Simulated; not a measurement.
# TlIn: single points about a listed cell

A set of self-consistent runs on TlIn under moves of single atoms, further strains and shifts, distortions that keep the symmetry, other functionals, to map its energy surface near the listed cell.

Computed with an electronic-structure code (DFT PBEsol, scalar-relativistic, plane waves, PAW, unless a step's input says otherwise).

### 1 The system as given

Symmetry: R-3m, No. 166, trigonal system. Conventional cell: a = 3.413 Å, b = 3.413 Å, c = 16.726 Å, α = 90.00°, β = 90.00°, γ = 120.00°. Tl (site symmetry -3m) is surrounded by 6 Tl at 3.41 Å and 6 In at 3.41 Å. In (site symmetry -3m) is surrounded by 6 In at 3.41 Å and 6 Tl at 3.41 Å.

Coordinates:

```cif
data_structure
_symmetry_space_group_name_H-M 'P 1'
_symmetry_Int_Tables_number 1
_cell_length_a 5.9134
_cell_length_b 5.9134
_cell_length_c 5.9134
_cell_angle_alpha 33.544
_cell_angle_beta 33.544
_cell_angle_gamma 33.544
_cell_volume 56.24
loop_
_atom_site_label
_atom_site_type_symbol
_atom_site_fract_x
_atom_site_fract_y
_atom_site_fract_z
_atom_site_occupancy
Tl1 Tl 0.50000 0.50000 0.50000 1
In1 In 0.00000 0.00000 0.00000 1
```

The structure comes from the Materials Project (structure only).

### 2 One atom moved

Against the listed cell: atom 1 (Tl) moved by 0.05 Å.

Input file input.yaml:

```yaml
crystal:
  lattice:
    - [1.7063952716, 0.9851877694, 5.5754259406]
    - [-1.7063952716, 0.9851877694, 5.5754259406]
    - [0.0, -1.9703755388, 5.5754259406]
  atoms:
    - { symbol: Tl, position: [0.5108295491, 0.4854368392, 0.502051229] }
    - { symbol: In, position: [0.0, 0.0, 0.0] }
basis:
  ecutwfc: 420
kpoints:
  mp_grid: { grid: [12, 12, 12] }
hamiltonian:
  xc: pbesol
scf:
  occupations: { method: gaussian, width: 0.1 }
output:
  forces: true
  stress: true
  eigenvalues: true
```

Output, cut to the lines that bear on the results:

```text
Warning: RAYON_NUM_THREADS=1 ignored (pool sized by the plan → 1); use --threads N
[...]
Pseudopotentials: kind: paw
Pseudopotential: Tl, paw, valence charge 13, recommended cutoff 420 eV (normal), Tl.paw
Pseudopotential: In, paw, valence charge 13, recommended cutoff 420 eV (normal), In.paw
Functional definition: PBEsol
[...]
Crystal: 2 atoms, lattice volume = 56.238 Å³
Basis set: ecut = 420 eV, 1105 PW (Γ), FFT grids on a1−a3, a2−a3, a3, exchange–correlation on 48×48×80 points (8 copies of the dense FFT grid, shifted against one another)
Bands: 17, of which v1, the nominal top of the filled ones, is band 13 counted from 1 (12 counted from 0)
Symmetry: 1 space group operations
Space group: P1 (ITA 1), of the structure as read, at distance tolerance 3.8e-5 Å
k-points: 868 of 1728 (time reversal used)
[...]
SCF iter   1: F=—  HF=-16821.044574 eV  |F-HF|=—  |Δ(HF+E_count)|=         —  Δρ=2.53e-3  dr2=4.16e-3  ethr=1.77e-3  ⟨swp⟩=6.0  Hψ=74235  notcnv=0
[...]
SCF iter   7: F=-16821.040497 eV  HF=-16821.040497 eV  |F-HF|=8.93e-9  |Δ(HF+E_count)|=   2.59e-8  Δρ=4.87e-6  dr2=1.17e-8  ethr=3.85e-10  ⟨swp⟩=4.8  Hψ=46608  notcnv=0
[...]
SCF converged after 7 iterations
Free energy (F): -16821.040497 eV
[...]
E sigma→0 (E₀):  -16821.038059 eV
Entropy (-TS):   -0.004875 eV (-2.438 meV/atom)
Fermi energy:    9.727927 eV
[...]
--- Forces (eV/Å), atoms counted from 1 ---
  atom   1  Tl    -0.00871974     0.00153504     0.02169320
  atom   2  In     0.00871955    -0.00153501    -0.02169352
[...]
--- Stress (GPa, compression-positive) ---
       -1.476237       0.003018      -0.001788
        0.003018      -1.474067      -0.002279
       -0.001788      -0.002279      -1.491577
  P = ⅓ Tr σ = -1.4806 GPa (-14.806 kbar)
--- Band table (eV; the first three rows and the last of 868) ---
  k-point 0: bands = ["-4.7412", "-4.6720", "-4.6720", "-4.5431", "-4.5430", "-1.8781", "-1.7100", "-1.7100", "-1.4090", "-1.4090", "0.0933", "5.0550", "6.7353", "17.8698", "17.8727", "19.9155", "19.9975"]
[...]
```

It took 53 s on 1 thread of an Arm CPU, shared host; peak memory 1 GiB.

### 3 Functional and cell changed: LDA

The change: strain xx, yy, zz, yz, xz, xy = -0.1, -0.1, -0.1, +0.0, +0.0, +0.0 %.

Input file input.yaml:

```yaml
crystal:
  lattice:
    - [1.7054226263, 0.9846262124, 5.5722479478]
    - [-1.7054226263, 0.9846262124, 5.5722479478]
    - [0.0, -1.9692524247, 5.5722479478]
  atoms:
    - { symbol: Tl, position: [0.5, 0.5, 0.5] }
    - { symbol: In, position: [0.0, 0.0, 0.0] }
basis:
  ecutwfc: 420
kpoints:
  mp_grid: { grid: [15, 15, 15] }
hamiltonian:
  xc: lda
scf:
  occupations: { method: gaussian, width: 0.1 }
output:
  forces: true
  stress: true
  eigenvalues: true
  populations: true
```

Output, cut to the lines that bear on the results:

```text
Warning: RAYON_NUM_THREADS=1 ignored (pool sized by the plan → 1); use --threads N
[...]
[... 3 set-up lines as earlier in the session ...]
Functional definition: SPW92
[...]
Crystal: 2 atoms, lattice volume = 56.142 Å³
Basis set: ecut = 420 eV, 1105 PW (Γ), FFT grids on a1−a3, a2−a3, a3
Bands: 17, of which v1, the nominal top of the filled ones, is band 13 counted from 1 (12 counted from 0)
Symmetry: 12 space group operations
Space group: R-3m (ITA 166), of the structure as read, at distance tolerance 3.8e-5 Å
k-points: 344 of 3375
[...]
SCF iter   1: F=—  HF=-16603.691075 eV  |F-HF|=—  |Δ(HF+E_count)|=         —  Δρ=5.62e-3  dr2=1.20e-2  ethr=1.77e-3  ⟨swp⟩=6.0  Hψ=29566  notcnv=0
[...]
SCF iter   7: F=-16603.683691 eV  HF=-16603.683691 eV  |F-HF|=2.86e-9  |Δ(HF+E_count)|=   6.70e-8  Δρ=3.17e-6  dr2=5.11e-9  ethr=3.85e-10  ⟨swp⟩=4.7  Hψ=19516  notcnv=0
[...]
SCF converged after 7 iterations
Free energy (F): -16603.683691 eV
[...]
E sigma→0 (E₀):  -16603.681572 eV
Entropy (-TS):   -0.004237 eV (-2.119 meV/atom)
Fermi energy:    9.572937 eV
[...]
--- Forces (eV/Å), atoms counted from 1 ---
  atom   1  Tl    -0.00000000    -0.00000000     0.00000000
  atom   2  In     0.00000000     0.00000000    -0.00000000
[...]
--- Stress (GPa, compression-positive) ---
       -3.137319       0.000000      -0.000000
        0.000000      -3.137319       0.000000
       -0.000000       0.000000      -2.934842
  P = ⅓ Tr σ = -3.0698 GPa (-30.698 kbar)
--- Band table (eV; the first three rows and the last of 344) ---
  k-point 0: bands = ["-4.9003", "-4.8329", "-4.8329", "-4.7005", "-4.7005", "-2.0301", "-1.8559", "-1.8559", "-1.5550", "-1.5550", "-0.1159", "4.8119", "6.5834", "17.6165", "17.6165", "19.6704", "19.7576"]
[...]
--- Löwdin populations: 2 sites ---
  site symbol       q [e]
     0     Tl     13.0449
     1     In     12.9202
  spilling = 0.001346 (of n_electrons = 26.000000)
```

It took 15 s on 1 thread of an Arm CPU, shared host; peak memory 0.51 GiB.

Per atom:

```csv
atom,Löwdin electrons
Tl1,13.04
In2,12.92
```

### 4 One atom moved

The change: atom 1 (Tl) moved by 0.23 Å.

Input file input.yaml:

```yaml
crystal:
  lattice:
    - [1.7063952716, 0.9851877694, 5.5754259406]
    - [-1.7063952716, 0.9851877694, 5.5754259406]
    - [0.0, -1.9703755388, 5.5754259406]
  atoms:
    - { symbol: Tl, position: [0.513451887, 0.513451887, 0.513451887] }
    - { symbol: In, position: [0.0, 0.0, 0.0] }
basis:
  ecutwfc: 420
kpoints:
  mp_grid: { grid: [12, 12, 12] }
hamiltonian:
  xc: pbesol
scf:
  occupations: { method: gaussian, width: 0.1 }
output:
  forces: true
  stress: true
  eigenvalues: true
```

Output, cut to the lines that bear on the results:

```text
Warning: RAYON_NUM_THREADS=1 ignored (pool sized by the plan → 1); use --threads N
[...]
[... 4 set-up lines as earlier in the session ...]
[...]
Crystal: 2 atoms, lattice volume = 56.238 Å³
Basis set: ecut = 420 eV, 1105 PW (Γ), FFT grids on a1−a3, a2−a3, a3, exchange–correlation on 48×48×80 points (8 copies of the dense FFT grid, shifted against one another)
Bands: 17, of which v1, the nominal top of the filled ones, is band 13 counted from 1 (12 counted from 0)
Symmetry: 6 space group operations
Space group: R3m (ITA 160), of the structure as read, at distance tolerance 3.8e-5 Å
k-points: 189 of 1728 (time reversal used)
[...]
SCF iter   1: F=—  HF=-16820.986714 eV  |F-HF|=—  |Δ(HF+E_count)|=         —  Δρ=2.64e-3  dr2=4.49e-3  ethr=1.77e-3  ⟨swp⟩=6.0  Hψ=16463  notcnv=0
[...]
SCF iter   6: F=-16820.982509 eV  HF=-16820.982509 eV  |F-HF|=2.02e-8  |Δ(HF+E_count)|=   2.70e-7  Δρ=9.98e-6  dr2=7.62e-8  ethr=3.85e-10  ⟨swp⟩=4.2  Hψ=13800  notcnv=0
[...]
SCF converged after 6 iterations
Free energy (F): -16820.982509 eV
[...]
E sigma→0 (E₀):  -16820.980219 eV
Entropy (-TS):   -0.004579 eV (-2.289 meV/atom)
Fermi energy:    9.732408 eV
[...]
--- Forces (eV/Å), atoms counted from 1 ---
  atom   1  Tl     0.00000000    -0.00000000    -0.51612786
  atom   2  In    -0.00000000     0.00000000     0.51617186
[...]
--- Stress (GPa, compression-positive) ---
       -0.884889      -0.000000       0.000000
       -0.000000      -0.884889      -0.000000
        0.000000      -0.000000      -0.657227
  P = ⅓ Tr σ = -0.8090 GPa (-8.090 kbar)
--- Band table (eV; the first three rows and the last of 189) ---
  k-point 0: bands = ["-4.7701", "-4.7002", "-4.7002", "-4.5742", "-4.5742", "-1.9003", "-1.7303", "-1.7303", "-1.4322", "-1.4322", "-0.0004", "5.0817", "6.7993", "17.8065", "17.8065", "19.9541", "19.9541"]
[...]
```

It took 12 s on 1 thread of an Arm CPU, shared host; peak memory 0.47 GiB.

### 5 A distortion that keeps the symmetry

Against the listed cell: strain xx, yy, zz, yz, xz, xy = +2.0, +2.0, -4.0, +0.0, +0.0, +0.0 %.

Input file input.yaml:

```yaml
crystal:
  lattice:
    - [1.7411716072, 1.0052658961, 5.3545275648]
    - [-1.7411716072, 1.0052658961, 5.3545275648]
    - [0.0, -2.0105317923, 5.3545275648]
  atoms:
    - { symbol: Tl, position: [0.5, 0.5, 0.5] }
    - { symbol: In, position: [0.0, 0.0, 0.0] }
basis:
  ecutwfc: 420
kpoints:
  mp_grid: { grid: [15, 15, 15] }
hamiltonian:
  xc: pbesol
scf:
  occupations: { method: gaussian, width: 0.1 }
output:
  forces: true
  stress: true
  eigenvalues: true
  populations: true
```

Output, cut to the lines that bear on the results:

```text
Warning: RAYON_NUM_THREADS=1 ignored (pool sized by the plan → 1); use --threads N
[...]
[... 4 set-up lines as earlier in the session ...]
[...]
Crystal: 2 atoms, lattice volume = 56.233 Å³
Basis set: ecut = 420 eV, 1085 PW (Γ), FFT grids on a1−a3, a2−a3, a3, exchange–correlation on 48×48×80 points (8 copies of the dense FFT grid, shifted against one another)
Bands: 17, of which v1, the nominal top of the filled ones, is band 13 counted from 1 (12 counted from 0)
[... 2 set-up lines as earlier in the session ...]
k-points: 344 of 3375
[...]
SCF converged after 6 iterations
Free energy (F): -16821.033735 eV
[...]
E sigma→0 (E₀):  -16821.030789 eV
Entropy (-TS):   -0.005891 eV (-2.946 meV/atom)
Fermi energy:    9.770386 eV
[...]
--- Forces (eV/Å), atoms counted from 1 ---
  atom   1  Tl    -0.00000000     0.00000000     0.00000000
  atom   2  In    -0.00000000     0.00000000     0.00000000
[...]
--- Stress (GPa, compression-positive) ---
       -1.690727      -0.000000      -0.000000
       -0.000000      -1.690727      -0.000000
       -0.000000      -0.000000      -0.851988
  P = ⅓ Tr σ = -1.4111 GPa (-14.111 kbar)
--- Band table (eV; the first three rows and the last of 344) ---
  k-point 0: bands = ["-4.7291", "-4.6731", "-4.6731", "-4.5673", "-4.5673", "-1.8272", "-1.6839", "-1.6839", "-1.4290", "-1.4290", "0.0928", "5.6711", "6.9485", "17.1492", "17.1492", "19.4898", "19.4898"]
[...]
--- Löwdin populations: 2 sites ---
  site symbol       q [e]
     0     Tl     13.0552
     1     In     12.9081
  spilling = 0.001414 (of n_electrons = 26.000000)
```

Run time: 15 s. Hardware: 1 thread of an Arm CPU, shared host; peak memory 0.52 GiB.

Site by site:

```csv
atom,Löwdin electrons
Tl1,13.06
In2,12.91
```

### 6 A distortion of lower symmetry

Against the listed cell: strain xx, yy, zz, yz, xz, xy = -2.6, -2.6, +0.4, +0.0, +0.0, +0.0 %; atoms moved by 0.03 Å root mean square, at most 0.03 Å.

Input file input.yaml:

```yaml
crystal:
  lattice:
    - [1.6623361457, 0.9597502212, 5.598731221]
    - [-1.6623361457, 0.9597502212, 5.598731221]
    - [0.0, -1.9195004424, 5.598731221]
  atoms:
    - { symbol: Tl, position: [0.5017935849, 0.5017935849, 0.5017935849] }
    - { symbol: In, position: [-0.0017935849, -0.0017935849, -0.0017935849] }
basis:
  ecutwfc: 420
kpoints:
  mp_grid: { grid: [15, 15, 15] }
hamiltonian:
  xc: pbesol
scf:
  occupations: { method: gaussian, width: 0.1 }
output:
  forces: true
  stress: true
  eigenvalues: true
```

Output, cut to the lines that bear on the results:

```text
Warning: RAYON_NUM_THREADS=1 ignored (pool sized by the plan → 1); use --threads N
[...]
[... 4 set-up lines as earlier in the session ...]
[...]
Crystal: 2 atoms, lattice volume = 53.594 Å³
Basis set: ecut = 420 eV, 1051 PW (Γ), FFT grids on a1−a3, a2−a3, a3, exchange–correlation on 48×48×80 points (8 copies of the dense FFT grid, shifted against one another)
Bands: 17, of which v1, the nominal top of the filled ones, is band 13 counted from 1 (12 counted from 0)
[... 2 set-up lines as earlier in the session ...]
k-points: 344 of 3375 (time reversal used)
[...]
SCF iter   1: F=—  HF=-16821.050773 eV  |F-HF|=—  |Δ(HF+E_count)|=         —  Δρ=2.66e-3  dr2=4.33e-3  ethr=1.77e-3  ⟨swp⟩=6.0  Hψ=29708  notcnv=0
[...]
SCF iter   7: F=-16821.046607 eV  HF=-16821.046607 eV  |F-HF|=5.26e-9  |Δ(HF+E_count)|=   3.77e-8  Δρ=4.23e-6  dr2=8.32e-9  ethr=3.85e-10  ⟨swp⟩=4.8  Hψ=18747  notcnv=0
[...]
SCF converged after 7 iterations
Free energy (F): -16821.046607 eV
[...]
E sigma→0 (E₀):  -16821.044830 eV
Entropy (-TS):   -0.003554 eV (-1.777 meV/atom)
Fermi energy:    10.449373 eV
[...]
--- Forces (eV/Å), atoms counted from 1 ---
  atom   1  Tl     0.00000000    -0.00000000    -0.14496643
  atom   2  In     0.00000000     0.00000000     0.14497533
[...]
--- Stress (GPa, compression-positive) ---
        0.802598       0.000000       0.000000
        0.000000       0.802598      -0.000000
        0.000000      -0.000000      -0.355270
  P = ⅓ Tr σ = 0.4166 GPa (4.166 kbar)
--- Band table (eV; the first three rows and the last of 344) ---
  k-point 0: bands = ["-4.1356", "-4.0457", "-4.0457", "-3.8841", "-3.8841", "-1.3227", "-1.0978", "-1.0978", "-0.7351", "-0.7351", "0.4401", "5.4186", "7.1163", "19.2597", "19.2597", "20.3628", "21.2469"]
[...]
```

Run time: 21 s. Hardware: 1 thread of an Arm CPU, shared host; peak memory 0.58 GiB.

Sizes of the forces (eV/Å): Tl1 0.14, In2 0.14.

### 7 A distortion that keeps the symmetry

What differs from the listed cell: strain xx, yy, zz, yz, xz, xy = +6.9, +6.9, +0.9, +0.0, +0.0, +0.0 %.

Input file input.yaml:

```yaml
crystal:
  lattice:
    - [1.824273057, 1.0532445405, 5.6260508081]
    - [-1.824273057, 1.0532445405, 5.6260508081]
    - [0.0, -2.106489081, 5.6260508081]
  atoms:
    - { symbol: Tl, position: [0.5, 0.5, 0.5] }
    - { symbol: In, position: [0.0, 0.0, 0.0] }
basis:
  ecutwfc: 420
kpoints:
  mp_grid: { grid: [15, 15, 15] }
hamiltonian:
  xc: pbesol
scf:
  occupations: { method: gaussian, width: 0.1 }
output:
  forces: true
  stress: true
  eigenvalues: true
```

Output, cut to the lines that bear on the results:

```text
Warning: RAYON_NUM_THREADS=1 ignored (pool sized by the plan → 1); use --threads N
[...]
[... 4 set-up lines as earlier in the session ...]
[...]
Crystal: 2 atoms, lattice volume = 64.860 Å³
Basis set: ecut = 420 eV, 1231 PW (Γ), FFT grids on a1−a3, a2−a3, a3, exchange–correlation on 50×50×90 points (8 copies of the dense FFT grid, shifted against one another)
Bands: 17, of which v1, the nominal top of the filled ones, is band 13 counted from 1 (12 counted from 0)
[... 1 set-up line as earlier in the session ...]
Space group: R-3m (ITA 166), of the structure as read, at distance tolerance 4.0e-5 Å
k-points: 344 of 3375
[...]
the search or the solves at the SCF's close seem to have found levels that the self-consistency loop had missed (the run counts 1). By its estimate they hold under 1e-12 electrons; where the run keeps them, the occupations were computed again with them
[...]
SCF converged after 6 iterations
Free energy (F): -16820.858911 eV
[...]
E sigma→0 (E₀):  -16820.855116 eV
Entropy (-TS):   -0.007590 eV (-3.795 meV/atom)
Fermi energy:    7.926675 eV
[...]
--- Forces (eV/Å), atoms counted from 1 ---
  atom   1  Tl     0.00000000     0.00000000     0.00000000
  atom   2  In     0.00000000     0.00000000     0.00000000
[...]
--- Stress (GPa, compression-positive) ---
       -4.659916      -0.000000      -0.000000
       -0.000000      -4.659916      -0.000000
       -0.000000      -0.000000      -4.339678
  P = ⅓ Tr σ = -4.5532 GPa (-45.532 kbar)
--- Band table (eV; the first three rows and the last of 344) ---
  k-point 0: bands = ["-6.4574", "-6.4286", "-6.4286", "-6.3542", "-6.3542", "-3.4636", "-3.3877", "-3.3877", "-3.2052", "-3.2052", "-0.8577", "3.7572", "5.6327", "14.5237", "14.5237", "16.5489", "16.5489"]
[...]
```

Wall time 19 s (1 thread of an Arm CPU, shared host); peak memory 0.57 GiB.

### 8 A distortion that keeps the symmetry

The change: strain xx, yy, zz, yz, xz, xy = +1.7, +1.7, +4.7, +0.0, +0.0, +0.0 %.

input.yaml, as its differences from that of step 7:

```diff
@@ -2,5 +2,5 @@
   lattice:
-    - [1.824273057, 1.0532445405, 5.6260508081]
-    - [-1.824273057, 1.0532445405, 5.6260508081]
-    - [0.0, -2.106489081, 5.6260508081]
+    - [1.7349262005, 1.0016601089, 5.8359098405]
+    - [-1.7349262005, 1.0016601089, 5.8359098405]
+    - [0.0, -2.0033202178, 5.8359098405]
   atoms:
```

Output, cut to the lines that bear on the results:

```text
Warning: RAYON_NUM_THREADS=1 ignored (pool sized by the plan → 1); use --threads N
[...]
[... 4 set-up lines as earlier in the session ...]
[...]
Crystal: 2 atoms, lattice volume = 60.850 Å³
Basis set: ecut = 420 eV, 1183 PW (Γ), FFT grids on a1−a3, a2−a3, a3, exchange–correlation on 48×48×90 points (8 copies of the dense FFT grid, shifted against one another)
Bands: 17, of which v1, the nominal top of the filled ones, is band 13 counted from 1 (12 counted from 0)
[... 1 set-up line as earlier in the session ...]
Space group: R-3m (ITA 166), of the structure as read, at distance tolerance 3.9e-5 Å
k-points: 344 of 3375
[...]
SCF iter   1: F=—  HF=-16820.970244 eV  |F-HF|=—  |Δ(HF+E_count)|=         —  Δρ=2.38e-3  dr2=3.89e-3  ethr=1.77e-3  ⟨swp⟩=6.0  Hψ=29154  notcnv=0
[...]
SCF iter   6: F=-16820.966427 eV  HF=-16820.966427 eV  |F-HF|=5.97e-9  |Δ(HF+E_count)|=   1.75e-7  Δρ=5.78e-6  dr2=2.23e-8  ethr=3.85e-10  ⟨swp⟩=4.0  Hψ=24456  notcnv=0
[...]
SCF converged after 6 iterations
Free energy (F): -16820.966427 eV
[...]
E sigma→0 (E₀):  -16820.964244 eV
Entropy (-TS):   -0.004366 eV (-2.183 meV/atom)
Fermi energy:    8.712086 eV
[...]
--- Forces (eV/Å), atoms counted from 1 ---
  atom   1  Tl     0.00000000     0.00000000     0.00000000
  atom   2  In    -0.00000000    -0.00000000     0.00000000
[...]
--- Stress (GPa, compression-positive) ---
       -3.369081      -0.000000      -0.000000
       -0.000000      -3.369081       0.000000
       -0.000000       0.000000      -3.926476
  P = ⅓ Tr σ = -3.5549 GPa (-35.549 kbar)
--- Band table (eV; the first three rows and the last of 344) ---
  k-point 0: bands = ["-5.7379", "-5.6794", "-5.6794", "-5.5674", "-5.5674", "-2.8091", "-2.6703", "-2.6703", "-2.4069", "-2.4069", "-0.4508", "3.7599", "5.9274", "16.6403", "16.6403", "17.6914", "18.5229"]
[...]
```

Run time: 12 s. Hardware: 1 thread of an Arm CPU, shared host; peak memory 0.55 GiB.

### 9 All points side by side

| step | case | energy (meV/atom) | pressure (GPa) | largest force (eV/Å) | gap on the mesh (eV) |
| --- | --- | --- | --- | --- | --- |
| 2 | one atom moved | +0.0 | -1.5 | 0.02 | 0.00 |
| 3 | functional and cell changed: LDA | n/a | -3.1 | 0.00 | 0.00 |
| 4 | one atom moved | +28.9 | -0.8 | 0.52 | 0.00 |
| 5 | a distortion that keeps the symmetry | +3.6* | -1.4 | 0.00 | 0.00 |
| 6 | a distortion of lower symmetry | -3.4* | 0.4 | 0.14 | 0.00 |
| 7 | a distortion that keeps the symmetry | +91.5* | -4.6 | 0.00 | 0.00 |
| 8 | a distortion that keeps the symmetry | +36.9* | -3.6 | 0.00 | 0.00 |

Energies are counted from step 2, with the smearing taken to zero; a star marks another k mesh, which can shift energies by itself, so starred rows don't rank against the others. Other atoms or functionals have another zero of energy (n/a). A gap of 0.00 means none on the mesh at this level.

Among the distorted cells of the listed formula and level the largest force, 0.52 eV/Å, comes in step 4, shared by 2 atoms. The pressure is 0.4 GPa in the smallest cell and -4.6 GPa in the largest; between them shape and moved atoms count too. The distorted cells of the listed formula and level show no gap on the mesh. Spin-orbit coupling is left out for Tl.
